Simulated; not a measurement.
A run of the program:

Contents of input.yaml:

```yaml
crystal:
  lattice:
    - [2.1051004644, -5.2939415724, 0.0]
    - [2.1051004644, 5.2939415724, 0.0]
    - [0.0, 0.0, 3.91663532]
  atoms:
    - { symbol: Er, position: [0.36180348, 0.63819652, 0.25], spin: 3.0 }
    - { symbol: Er, position: [0.63819652, 0.36180348, 0.75], spin: 3.0 }
    - { symbol: Ge, position: [0.08627512, 0.91372488, 0.25] }
    - { symbol: Ge, position: [0.91372488, 0.08627512, 0.75] }
hamiltonian:
  xc: pbesol
  pseudopotentials: { kind: paw }
magnetization:
  spin_polarized: true
kpoints:
  mp_grid: { grid: [7, 7, 7] }
scf:
  occupations: { method: fermi_dirac, width: 0.05 }
output:
  forces: true
  stress: true
  eigenvalues: true
```

Potentials or basis: built-in PAW.

Command:

```console
$ dft run input.yaml --threads 2 --pin off --max-ram 5632MiB --backend cpu --events-out ev --progress --plain --runs-dir out
```

Hardware: 2 threads of Arm Neoverse V2, on a shared host.

Q: How long does it take, and how much memory?

A: Run time: 2.5 min on 2 threads of Arm Neoverse V2, with other jobs on the host, peak memory 0.97 GiB. Counts: scf iterations 46, plane waves 1727, k points 100, bands 47.
